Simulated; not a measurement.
# CaTeI3: from a guess to a relaxed structure, part 2 of 3

The task: take a trial cell of CaTeI3 to zero force and stress.

DFT PBE, scalar-relativistic, plane waves, PAW. Earlier steps stand in the parts before.

**3. Coarse relaxation**

input.yaml reads:

```yaml
crystal:
  lattice:
    - [5.40533908, 0.0, 0.0]
    - [0.0, 5.40533908, 0.0]
    - [0.0, 0.0, 5.40533908]
  atoms:
    - { symbol: Ca, position: [0.5, 0.5, 0.5] }
    - { symbol: Te, position: [0.0, 0.0, 0.0] }
    - { symbol: I, position: [0.0, 0.5, 0.0] }
    - { symbol: I, position: [0.0, 0.0, 0.5] }
    - { symbol: I, position: [0.5, 0.0, 0.0] }
basis:
  ecutwfc: 420
kpoints:
  mp_grid: { grid: [4, 4, 4] }
hamiltonian:
  xc: pbe
scf:
  occupations: { method: gaussian, width: 0.1 }
  lower_state_search: "off"
output:
  forces: true
  stress: true
  eigenvalues: true
relax:
  adjacent_minimum: "off"
  f_tol: 0.04
  max_steps: 70
  cell: { stress_tol: 0.4 }
```

Launch:

```
dft run input.yaml --threads 1 --pin off --max-ram 2560MiB --backend cpu --events-out ev --progress --plain --runs-dir out
```

Output:

```text
Warning: RAYON_NUM_THREADS=1 ignored (pool sized by the plan → 1); use --threads N
Engine: dft, aarch64-unknown-linux-gnu
Pseudopotentials: kind: paw
Pseudopotential: Ca, paw, valence charge 10, recommended cutoff 420 eV (normal), Ca.paw
Pseudopotential: Te, paw, valence charge 16, recommended cutoff 420 eV (normal), Te.paw
Pseudopotential: I, paw, valence charge 17, recommended cutoff 420 eV (normal), I.paw
Functional definition: PBE
  parameter kappa = 0.804
  parameter beta = 0.06672455060314922
  exchange = pbe_x(kappa = kappa, mu = beta*pi^2/3)
  correlation = pbe_c(beta = beta)
Crystal: 5 atoms, lattice volume = 157.932 Å³
Basis set: ecut = 420 eV, 3071 PW (Γ), exchange–correlation on 80×80×80 points (8 copies of the dense FFT grid, shifted against one another)
Bands: 47, of which v1, the nominal top of the filled ones, is band 39 counted from 1 (38 counted from 0)
Symmetry: 48 space group operations
Space group: Pm-3m (ITA 221), of the structure as read, at distance tolerance 5.4e-5 Å
k-points: 10 of 64
Non-local potential: Ca, projectors of the file, l = 0: 3, l = 1: 2, l = 2: 2
Non-local potential: Te, projectors of the file, l = 0: 2, l = 1: 2, l = 2: 2, l = 3: 2
Non-local potential: I, projectors of the file, l = 0: 2, l = 1: 2, l = 2: 2, l = 3: 2
PAW form: soft (Blöchl's): semilocal exchange-correlation on the pseudo side does not see the compensation charge
PAW one-centre angular grid: Ca, 110 points (default); XC on 64 Gauss nodes
PAW one-centre angular grid: Te, 590 points (default); XC on 64 Gauss nodes
PAW one-centre angular grid: I, 590 points (default); XC on 64 Gauss nodes
Initial density: superposition of atomic densities (neutral atoms: chi_scale 0, normalization atom), corrected by the library's trained network
Initial wavefunctions: pseudopotential atomic-orbital guess
Functional: x = pbe(κ = 0.804, μ = 0.2195149727645171), c = pbe(β = 0.06672455060314922)
SCF iter   1: F=—  HF=-31333.370905 eV  |F-HF|=—  |Δ(HF+E_count)|=         —  Δρ=7.65e-3  dr2=4.85e-1  ethr=1.77e-3  ⟨swp⟩=10.7  Hψ=2402  notcnv=0
preconditioner: auto → Resta (q_TF=auto, 2.420 Å⁻¹)  ε∞=5.1  [insulator: Δε(μ)=0.123 eV  Ē_g=6.955 eV  σ=0.100 eV  W_gap=0.60  n_scr=32 (ndim 8)  ℏωp=14.1 eV  f_vac=0.003  D(μ)=5.32/eV (n_scr^D=32)  ε∞_Penn≈5.1]
SCF iter   2: F=—  HF=-31333.304355 eV  |F-HF|=—  |Δ(HF+E_count)|=   6.66e-2  Δρ=2.55e-3  dr2=1.77e-2  ethr=6.30e-4  ⟨swp⟩=2.9  Hψ=673  notcnv=0  defer=12
preconditioner: auto → Kerker (q_TF=auto, 2.420 Å⁻¹)  [metal: Δε(μ)=0.007 eV  Ē_g=7.115 eV  σ=0.100 eV  W_gap=0.04  n_scr=32 (ndim 8)  ℏωp=14.1 eV  f_vac=0.004  D(μ)=9.64/eV (n_scr^D=92)]
SCF iter   3: F=—  HF=-31333.303323 eV  |F-HF|=—  |Δ(HF+E_count)|=   1.03e-3  Δρ=1.44e-3  dr2=5.34e-3  ethr=2.30e-5  ⟨swp⟩=2.0  Hψ=703  notcnv=0  defer=12
SCF iter   4: F=—  HF=-31333.303738 eV  |F-HF|=—  |Δ(HF+E_count)|=   4.15e-4  Δρ=4.94e-4  dr2=5.48e-4  ethr=6.93e-6  ⟨swp⟩=2.0  Hψ=682  notcnv=0  defer=12
SCF iter   5: F=—  HF=-31333.304015 eV  |F-HF|=—  |Δ(HF+E_count)|=   2.77e-4  Δρ=1.75e-4  dr2=7.64e-5  ethr=7.11e-7  ⟨swp⟩=2.1  Hψ=657  notcnv=0  defer=12
SCF iter   6: F=—  HF=-31333.304103 eV  |F-HF|=—  |Δ(HF+E_count)|=   8.84e-5  Δρ=6.70e-5  dr2=1.41e-5  ethr=9.93e-8  ⟨swp⟩=2.9  Hψ=869  notcnv=0  defer=12
SCF iter   7: F=—  HF=-31333.304114 eV  |F-HF|=—  |Δ(HF+E_count)|=   1.05e-5  Δρ=2.43e-5  dr2=4.07e-6  ethr=1.84e-8  ⟨swp⟩=2.0  Hψ=551  notcnv=0  defer=12
SCF iter   8: F=—  HF=-31333.304114 eV  |F-HF|=—  |Δ(HF+E_count)|=   4.43e-8  Δρ=7.36e-6  dr2=1.33e-7  ethr=5.29e-9  ⟨swp⟩=2.0  Hψ=573  notcnv=0  defer=12
SCF iter   9: F=-31333.304114 eV  HF=-31333.304114 eV  |F-HF|=1.26e-8  |Δ(HF+E_count)|=   4.82e-8  Δρ=1.98e-6  dr2=1.80e-8  ethr=1.30e-10  ⟨swp⟩=12.4  Hψ=2215  notcnv=0
SCF 1 converged in 9 iterations: F = -31333.304114 eV  dr2 = 1.80e-8
relax step   1: F+E_penalty+E_count = -31333.30411378 eV  Δ(F+E_penalty+E_count) = +0.000e0 eV  max|allowed force component| = 2.177e-29 eV/Å  Δτ_max = 0.0000 Å  P = +17.903 GPa  Ω = 157.932 Å³  (9 SCF iters, dr2 threshold 1.00e-7 eV, accepted)
Crystal: 5 atoms, lattice volume = 182.173 Å³
Basis set: ecut = 420 eV, 3575 PW (Γ), exchange–correlation on 80×80×80 points (8 copies of the dense FFT grid, shifted against one another)
Initial density: handed on by an earlier stage of this run
Initial wavefunctions: those handed on with the density
iter 1 solved again at ethr=2.02e-3 eV; its pass at ethr=3.10e-3 eV (dr2=1.55e0 eV) is discarded
SCF iter   1: F=—  HF=-31335.591144 eV  |F-HF|=—  |Δ(HF+E_count)|=         —  Δρ=1.17e-2  dr2=1.55e0  ethr=2.02e-3  ⟨swp⟩=1.2  Hψ=2840  notcnv=0
preconditioner: auto → LDOS  [insulator: Δε(μ)=0.131 eV  Ē_g=6.876 eV  σ=0.100 eV  W_gap=0.61  n_scr=32 (ndim 8)  ℏωp=13.1 eV  f_vac=0.024  D(μ)=5.21/eV (n_scr^D=32)  ε∞_Penn≈4.6  β→1.0]
SCF iter   2: F=—  HF=-31335.221404 eV  |F-HF|=—  |Δ(HF+E_count)|=   3.70e-1  Δρ=4.17e-3  dr2=8.10e-2  ethr=2.01e-3  ⟨swp⟩=3.9  Hψ=820  notcnv=0  defer=2
SCF iter   3: F=—  HF=-31335.223283 eV  |F-HF|=—  |Δ(HF+E_count)|=   1.88e-3  Δρ=2.56e-3  dr2=5.86e-2  ethr=1.05e-4  ⟨swp⟩=3.0  Hψ=838  notcnv=0  defer=10
SCF iter   4: F=—  HF=-31335.217028 eV  |F-HF|=—  |Δ(HF+E_count)|=   6.25e-3  Δρ=5.86e-4  dr2=1.68e-3  ethr=7.62e-5  ⟨swp⟩=2.0  Hψ=530  notcnv=0  defer=10
SCF iter   5: F=—  HF=-31335.216882 eV  |F-HF|=—  |Δ(HF+E_count)|=   1.46e-4  Δρ=5.32e-4  dr2=1.46e-3  ethr=2.18e-6  ⟨swp⟩=2.0  Hψ=655  notcnv=0  defer=10
SCF iter   6: F=—  HF=-31335.216918 eV  |F-HF|=—  |Δ(HF+E_count)|=   3.60e-5  Δρ=4.76e-4  dr2=1.39e-3  ethr=1.89e-6  ⟨swp⟩=1.0  Hψ=455  notcnv=0  defer=10
SCF iter   7: F=—  HF=-31335.216809 eV  |F-HF|=—  |Δ(HF+E_count)|=   1.09e-4  Δρ=2.35e-4  dr2=4.19e-4  ethr=1.80e-6  ⟨swp⟩=1.0  Hψ=463  notcnv=0  defer=10
SCF iter   8: F=—  HF=-31335.216735 eV  |F-HF|=—  |Δ(HF+E_count)|=   7.44e-5  Δρ=9.68e-5  dr2=9.84e-5  ethr=5.44e-7  ⟨swp⟩=2.0  Hψ=538  notcnv=0  defer=10
SCF iter   9: F=—  HF=-31335.216729 eV  |F-HF|=—  |Δ(HF+E_count)|=   5.87e-6  Δρ=3.27e-5  dr2=5.62e-6  ethr=1.28e-7  ⟨swp⟩=1.2  Hψ=455  notcnv=0  defer=10
SCF iter  10: F=—  HF=-31335.216729 eV  |F-HF|=—  |Δ(HF+E_count)|=   2.87e-8  Δρ=1.66e-5  dr2=1.52e-6  ethr=7.30e-9  ⟨swp⟩=1.9  Hψ=509  notcnv=0  defer=10
SCF iter  11: F=-31335.216729 eV  HF=-31335.216729 eV  |F-HF|=7.47e-8  |Δ(HF+E_count)|=   3.75e-8  Δρ=4.36e-6  dr2=8.67e-8  ethr=6.49e-10  ⟨swp⟩=10.7  Hψ=2089  notcnv=0
SCF 2 converged in 11 iterations: F = -31335.216729 eV  dr2 = 8.67e-8
relax step   2: F+E_penalty+E_count = -31335.21672875 eV  Δ(F+E_penalty+E_count) = -1.913e0 eV  max|allowed force component| = 1.583e-29 eV/Å  Δτ_max = 0.0000 Å  P = +8.394 GPa  Ω = 182.173 Å³  energy of the carried Pulay correction = -3.329e-3 eV  (11 SCF iters, dr2 threshold 5.00e-7 eV, accepted)
Crystal: 5 atoms, lattice volume = 208.300 Å³
Basis set: ecut = 420 eV, 4067 PW (Γ), exchange–correlation on 80×80×80 points (8 copies of the dense FFT grid, shifted against one another)
iter 1 solved again at ethr=1.75e-3 eV; its pass at ethr=3.10e-3 eV (dr2=1.35e0 eV) is discarded
SCF iter   1: F=—  HF=-31336.340508 eV  |F-HF|=—  |Δ(HF+E_count)|=         —  Δρ=9.83e-3  dr2=1.34e0  ethr=1.75e-3  ⟨swp⟩=1.1  Hψ=2658  notcnv=0
preconditioner: auto → LDOS  [metal: Δε(μ)=0.083 eV  Ē_g=6.120 eV  σ=0.100 eV  W_gap=0.43  n_scr=32 (ndim 8)  ℏωp=12.3 eV  f_vac=0.046  D(μ)=7.66/eV (n_scr^D=56)  β→1.0]
SCF iter   2: F=—  HF=-31336.090671 eV  |F-HF|=—  |Δ(HF+E_count)|=   2.50e-1  Δρ=4.51e-3  dr2=1.95e-1  ethr=1.74e-3  ⟨swp⟩=3.9  Hψ=668  notcnv=0  defer=4
SCF iter   3: F=—  HF=-31336.087211 eV  |F-HF|=—  |Δ(HF+E_count)|=   3.46e-3  Δρ=2.15e-3  dr2=4.78e-2  ethr=2.54e-4  ⟨swp⟩=2.9  Hψ=592  notcnv=0  defer=7
SCF iter   4: F=—  HF=-31336.082622 eV  |F-HF|=—  |Δ(HF+E_count)|=   4.59e-3  Δρ=1.80e-3  dr2=3.23e-2  ethr=6.21e-5  ⟨swp⟩=2.3  Hψ=719  notcnv=0  defer=7
SCF iter   5: F=—  HF=-31336.081684 eV  |F-HF|=—  |Δ(HF+E_count)|=   9.39e-4  Δρ=1.45e-3  dr2=1.80e-2  ethr=4.20e-5  ⟨swp⟩=1.3  Hψ=512  notcnv=0  defer=3
SCF iter   6: F=—  HF=-31336.080784 eV  |F-HF|=—  |Δ(HF+E_count)|=   9.00e-4  Δρ=9.16e-4  dr2=9.39e-3  ethr=2.34e-5  ⟨swp⟩=1.0  Hψ=464  notcnv=0  defer=3
SCF iter   7: F=—  HF=-31336.080054 eV  |F-HF|=—  |Δ(HF+E_count)|=   7.30e-4  Δρ=2.13e-4  dr2=3.49e-4  ethr=1.22e-5  ⟨swp⟩=1.1  Hψ=465  notcnv=0  defer=3
SCF iter   8: F=—  HF=-31336.079924 eV  |F-HF|=—  |Δ(HF+E_count)|=   1.30e-4  Δρ=1.63e-4  dr2=3.21e-4  ethr=4.53e-7  ⟨swp⟩=2.0  Hψ=656  notcnv=0  defer=3
SCF iter   9: F=—  HF=-31336.079909 eV  |F-HF|=—  |Δ(HF+E_count)|=   1.56e-5  Δρ=9.98e-5  dr2=1.20e-4  ethr=4.17e-7  ⟨swp⟩=1.0  Hψ=464  notcnv=0  defer=3
SCF iter  10: F=—  HF=-31336.079900 eV  |F-HF|=—  |Δ(HF+E_count)|=   8.50e-6  Δρ=2.96e-5  dr2=1.01e-5  ethr=1.56e-7  ⟨swp⟩=1.0  Hψ=464  notcnv=0  defer=3
SCF iter  11: F=-31336.079899 eV  HF=-31336.079899 eV  |F-HF|=4.27e-8  |Δ(HF+E_count)|=   6.74e-7  Δρ=3.21e-6  dr2=6.40e-8  ethr=6.49e-10  ⟨swp⟩=8.0  Hψ=2062  notcnv=0
SCF 3 converged in 11 iterations: F = -31336.079899 eV  dr2 = 6.40e-8
relax step   3: F+E_penalty+E_count = -31336.07989941 eV  Δ(F+E_penalty+E_count) = -8.632e-1 eV  max|allowed force component| = 2.106e-29 eV/Å  Δτ_max = 0.0000 Å  P = +2.753 GPa  Ω = 208.300 Å³  energy of the carried Pulay correction = -6.428e-3 eV  (11 SCF iters, dr2 threshold 5.00e-7 eV, accepted)
[... 14 lines left out ...]
relax step   4: F+E_penalty+E_count = -31336.23308231 eV  Δ(F+E_penalty+E_count) = -1.532e-1 eV  max|allowed force component| = 6.616e-29 eV/Å  Δτ_max = 0.0000 Å  P = +0.511 GPa  Ω = 223.945 Å³  energy of the carried Pulay correction = -8.085e-3 eV  (9 SCF iters, dr2 threshold 5.00e-7 eV, accepted)
[... 13 lines left out ...]
relax step   5: F+E_penalty+E_count = -31336.23921018 eV  Δ(F+E_penalty+E_count) = -6.128e-3 eV  max|allowed force component| = 1.952e-29 eV/Å  Δτ_max = 0.0000 Å  P = +0.027 GPa  Ω = 227.847 Å³  energy of the carried Pulay correction = -8.478e-3 eV  (8 SCF iters, dr2 threshold 5.00e-7 eV, accepted)
[... 14 lines left out ...]
relax step   6: F+E_penalty+E_count = -31336.28691319 eV  Δ(F+E_penalty+E_count) = -4.770e-2 eV  max|allowed force component| = 7.902e-30 eV/Å  Δτ_max = 0.0000 Å  P = +0.512 GPa  Ω = 227.847 Å³  stress off target by 5.12e-1 GPa  SCF on the basis re-selected at this cell (its energy is not comparable with the rows above)  (9 SCF iters)
[... 14 lines left out ...]
relax step   7: F+E_penalty+E_count = -31336.29499302 eV  Δ(F+E_penalty+E_count) = -8.080e-3 eV  max|allowed force component| = 3.034e-29 eV/Å  Δτ_max = 0.0000 Å  P = +0.135 GPa  Ω = 232.078 Å³  energy of the carried Pulay correction = -3.755e-4 eV  (8 SCF iters, dr2 threshold 5.00e-7 eV, accepted)
iter 1 solved again at ethr=4.88e-6 eV; its pass at ethr=3.10e-3 eV (dr2=3.76e-3 eV) is discarded
SCF iter   1: F=—  HF=-31336.272418 eV  |F-HF|=—  |Δ(HF+E_count)|=         —  Δρ=4.98e-4  dr2=8.25e-4  ethr=4.88e-6  ⟨swp⟩=2.9  Hψ=3487  notcnv=0
preconditioner: auto → LDOS  [metal: Δε(μ)=0.008 eV  Ē_g=5.176 eV  σ=0.100 eV  W_gap=0.05  n_scr=32 (ndim 8)  ℏωp=11.7 eV  f_vac=0.076  D(μ)=13.50/eV (n_scr^D=146)  β→1.0]
SCF iter   2: F=—  HF=-31336.295403 eV  |F-HF|=—  |Δ(HF+E_count)|=   2.30e-2  Δρ=1.29e-4  dr2=2.64e-4  ethr=1.07e-6  ⟨swp⟩=2.0  Hψ=583  notcnv=0
SCF iter   3: F=—  HF=-31336.295319 eV  |F-HF|=—  |Δ(HF+E_count)|=   8.36e-5  Δρ=9.14e-5  dr2=1.21e-4  ethr=3.43e-7  ⟨swp⟩=1.0  Hψ=470  notcnv=0
SCF iter   4: F=—  HF=-31336.295380 eV  |F-HF|=—  |Δ(HF+E_count)|=   6.11e-5  Δρ=5.07e-5  dr2=4.01e-5  ethr=1.58e-7  ⟨swp⟩=1.0  Hψ=470  notcnv=0
SCF iter   5: F=—  HF=-31336.295379 eV  |F-HF|=—  |Δ(HF+E_count)|=   1.85e-6  Δρ=1.30e-5  dr2=2.67e-6  ethr=5.20e-8  ⟨swp⟩=1.3  Hψ=473  notcnv=0
SCF iter   6: F=—  HF=-31336.295346 eV  |F-HF|=—  |Δ(HF+E_count)|=   3.23e-5  Δρ=6.25e-6  dr2=6.16e-7  ethr=3.46e-9  ⟨swp⟩=1.4  Hψ=474  notcnv=0
SCF iter   7: F=—  HF=-31336.295346 eV  |F-HF|=—  |Δ(HF+E_count)|=   8.81e-9  Δρ=2.79e-6  dr2=1.18e-7  ethr=8.00e-10  ⟨swp⟩=1.3  Hψ=473  notcnv=0
SCF iter   8: F=—  HF=-31336.295346 eV  |F-HF|=—  |Δ(HF+E_count)|=   5.26e-9  Δρ=1.44e-6  dr2=2.65e-8  ethr=1.53e-10  ⟨swp⟩=1.2  Hψ=486  notcnv=0
SCF iter   9: F=-31336.295346 eV  HF=-31336.295346 eV  |F-HF|=1.33e-9  |Δ(HF+E_count)|=   1.30e-9  Δρ=5.18e-7  dr2=2.10e-9  ethr=4.16e-12  ⟨swp⟩=4.7  Hψ=1730  notcnv=0
SCF 8 converged in 9 iterations: F = -31336.295346 eV  dr2 = 2.10e-9
relax step   8: F+E_penalty+E_count = -31336.29534628 eV  Δ(F+E_penalty+E_count) = -3.533e-4 eV  max|allowed force component| = 1.862e-29 eV/Å  Δτ_max = 0.0000 Å  P = +0.134 GPa  Ω = 232.078 Å³  stress off target by 1.34e-1 GPa  SCF on the basis re-selected at this cell (its energy is not comparable with the rows above)  (9 SCF iters)
basis re-selected at this cell: Δ(F+E_penalty+E_count) = -3.533e-4 eV, ΔP = -0.001 GPa vs the last step (what re-selecting the basis moved, of the pressure what is left beyond the Pulay correction that the steps carried, after the strain that the cell walked since its last selection, with what the two solves' SCF thresholds leave and, on support functions, any second-order correction that the steps lacked; it is no measure of the basis error at this ecutwfc). This SCF's stress stands 1.34e-1 GPa from its target on what of the cell is left free (relax.cell.stress_tol is 4.00e-1 GPa) and its largest allowed force component is 1.86e-29 eV/Å (relax.f_tol is 4.00e-2 eV/Å): within both
SCF converged after 9 iterations
Free energy (F): -31336.295346 eV
Harris-Foulkes:  -31336.295346 eV  (|F-HF|=1.33e-9)
Internal energy: -31336.227967 eV  (E = F + TS)
E sigma→0 (E₀):  -31336.261657 eV
Entropy (-TS):   -0.067379 eV (-13.476 meV/atom)
Fermi energy:    6.049753 eV
--- Per-component energies (eV) ---
  E_band       = -1720.941403
  E_kinetic    = 1017.833930
  E_local      = -9717.332946  (includes V_loc(G=0)·N_el)
  E_nonlocal   = -521.902637
  E_hartree    = 4922.482544
  E_xc         = -642.730516
  E_vxc        = -656.885969  (∫ρ·V_xc dr)
  E_paw        = -19965.501272  (= ΣΔE_a)
  E_vpaw       = -1687.620587  (= ΣTr[D̂ρ^β])
  E_aug_tail   = -0.000177  (compensation charges beyond the density's cutoff)
  E_ewald      = -6429.076892
  E_smearing   = -0.067379  (= −TS)
  E_closure    = -0.000000  (closes the sum)
  Σ components = -31336.295346   (vs F -31336.295346, Δ=0.00e0)
--- Forces (eV/Å), atoms counted from 1 ---
  atom   1  Ca     0.00000000    -0.00000000     0.00000000
  atom   2  Te     0.00000000     0.00000000     0.00000000
  atom   3  I      0.00000000     0.00000000     0.00000000
  atom   4  I      0.00000000     0.00000000     0.00000000
  atom   5  I     -0.00000000    -0.00000000    -0.00000000
  max |Σ_I F_I| component: 1.88e-29 eV/Å
--- Stress (GPa, compression-positive) ---
        0.133590       0.000000      -0.000000
        0.000000       0.133590      -0.000000
       -0.000000      -0.000000       0.133590
  P = ⅓ Tr σ = 0.1336 GPa (1.336 kbar)
--- Band table (eV; the first three rows and the last of 10) ---
  k-point 0: bands = ["-40.1249", "-40.1246", "-40.1246", "-40.0811", "-40.0811", "-40.0811", "-40.0805", "-40.0805", "-40.0805", "-39.9433", "-39.9433", "-39.9430", "-39.9429", "-39.9429", "-39.9429", "-38.7431", "-32.0108", "-32.0108", "-32.0108", "-32.0097", "-32.0097", "-19.6472", "-19.6472", "-19.6472", "-8.5794", "-7.3838", "-7.3838", "-4.6717", "-0.1642", "-0.1642", "-0.1642", "2.8833", "2.8833", "2.8833", "2.8954", "2.8954", "2.8954", "5.1286", "6.4369", "6.4369", "6.5888", "6.5888", "6.5888", "7.9037", "7.9037", "7.9037", "9.4118"]
  k-point 1: bands = ["-40.1248", "-40.1246", "-40.1246", "-40.0811", "-40.0810", "-40.0810", "-40.0806", "-40.0806", "-40.0805", "-39.9433", "-39.9433", "-39.9431", "-39.9429", "-39.9429", "-39.9429", "-38.7431", "-32.0108", "-32.0108", "-32.0108", "-32.0097", "-32.0097", "-19.6473", "-19.6472", "-19.6472", "-8.4691", "-7.4850", "-7.3820", "-4.9293", "-0.1091", "-0.1091", "0.6914", "2.6855", "2.7088", "2.7088", "2.7885", "2.8832", "2.8832", "5.7044", "6.2170", "6.5778", "6.6166", "6.6261", "6.7479", "6.7479", "7.8557", "7.8557", "8.6915"]
  k-point 2: bands = ["-40.1248", "-40.1246", "-40.1246", "-40.0811", "-40.0808", "-40.0808", "-40.0808", "-40.0808", "-40.0805", "-39.9433", "-39.9432", "-39.9431", "-39.9429", "-39.9429", "-39.9429", "-38.7431", "-32.0109", "-32.0109", "-32.0108", "-32.0098", "-32.0097", "-19.6473", "-19.6472", "-19.6472", "-8.3190", "-7.6305", "-7.3801", "-5.1406", "-0.0493", "-0.0493", "1.7609", "2.5338", "2.5338", "2.6908", "2.8775", "2.8775", "2.9532", "4.1518", "6.5464", "6.6453", "6.7980", "6.8973", "6.9129", "6.9129", "7.4640", "7.8632", "7.8632"]
  k-point 9: bands = ["-40.1246", "-40.1246", "-40.1246", "-40.0809", "-40.0809", "-40.0809", "-40.0808", "-40.0808", "-40.0808", "-39.9432", "-39.9432", "-39.9432", "-39.9430", "-39.9429", "-39.9429", "-38.7431", "-32.0109", "-32.0109", "-32.0109", "-32.0099", "-32.0099", "-19.6473", "-19.6473", "-19.6473", "-7.6188", "-7.6188", "-7.6188", "-6.4552", "1.6575", "1.6575", "1.6575", "2.6223", "2.6223", "3.5221", "3.5221", "3.5221", "3.5781", "3.5781", "3.5781", "3.6836", "5.5021", "6.6294", "6.6294", "6.6294", "6.8120", "6.8120", "9.7587"]
--- Relaxed structure (6 steps of the walk, 6 accepted, 2 SCFs on fresh bases) ---
  F+E_penalty+E_count = -31336.29534628 eV   max|allowed force component| = 1.862e-29 eV/Å   (the final SCF, on the basis selected at the relaxed cell)
  cell:  # Å, volume = 232.0778 Å³
    - [6.145320862623382, -3.330253862169595e-33, 6.419766481290787e-34]
    - [-2.3030912251630693e-33, 6.145320862623383, 3.2098832406453932e-34]
    - [6.419766481290787e-34, 3.2098832406453932e-34, 6.145320862623382]
  atoms:
    - { symbol: Ca, position: [0.5, 0.49999999999999994, 0.5] }
    - { symbol: Te, position: [5.956914225462941e-36, -3.8970466896043715e-37, -1.4845892147026287e-37] }
    - { symbol: I, position: [-6.290946798619307e-36, 0.49999999999999994, 3.711473036216453e-38] }
    - { symbol: I, position: [-5.919799494784952e-36, -1.345408975288228e-37, 0.5] }
    - { symbol: I, position: [0.5, -8.768355051123457e-37, 3.711473037837752e-38] }
```

It took 59 s on 1 thread of Arm Neoverse V1, shared host; peak memory 0.51 GiB.

The steps of the relaxation:

| step | energy from step 1 (eV/cell) | largest force component (eV/Å) | pressure (GPa) | volume (Å³) |
| --- | --- | --- | --- | --- |
| 1 | 0.0000 | 0.0000 | 17.90 | 157.93 |
| 2 | -1.9126 | 0.0000 | 8.39 | 182.17 |
| 3 | -2.7758 | 0.0000 | 2.75 | 208.30 |
| 4 | -2.9290 | 0.0000 | 0.51 | 223.94 |
| 5 | -2.9351 | 0.0000 | 0.03 | 227.85 |
| 6 | -2.9828 | 0.0000 | 0.51 | 227.85 |
| 7 | -2.9909 | 0.0000 | 0.13 | 232.08 |
| 8 | -2.9912 | 0.0000 | 0.13 | 232.08 |

Step 1 is the start. Steps 6, 8 each repeat the geometry before them on a plane-wave basis chosen anew, so the energy can jump there without any move.

|  | before | after | change |
| --- | --- | --- | --- |
| a (Å) | 5.405 | 6.145 | +13.7 % |
| b (Å) | 5.405 | 6.145 | +13.7 % |
| c (Å) | 5.405 | 6.145 | +13.7 % |
| volume (Å³/atom) | 31.59 | 46.42 | +46.9 % |
| shortest distance (Å) | 2.703 | 3.073 | +13.7 % |
| space group (0.01 Å) | Pm-3m | Pm-3m | same |

Forces and stress were held to the start's 48 operations: a distortion of lower symmetry was not tested.

(Continued in part 3 of 3.)
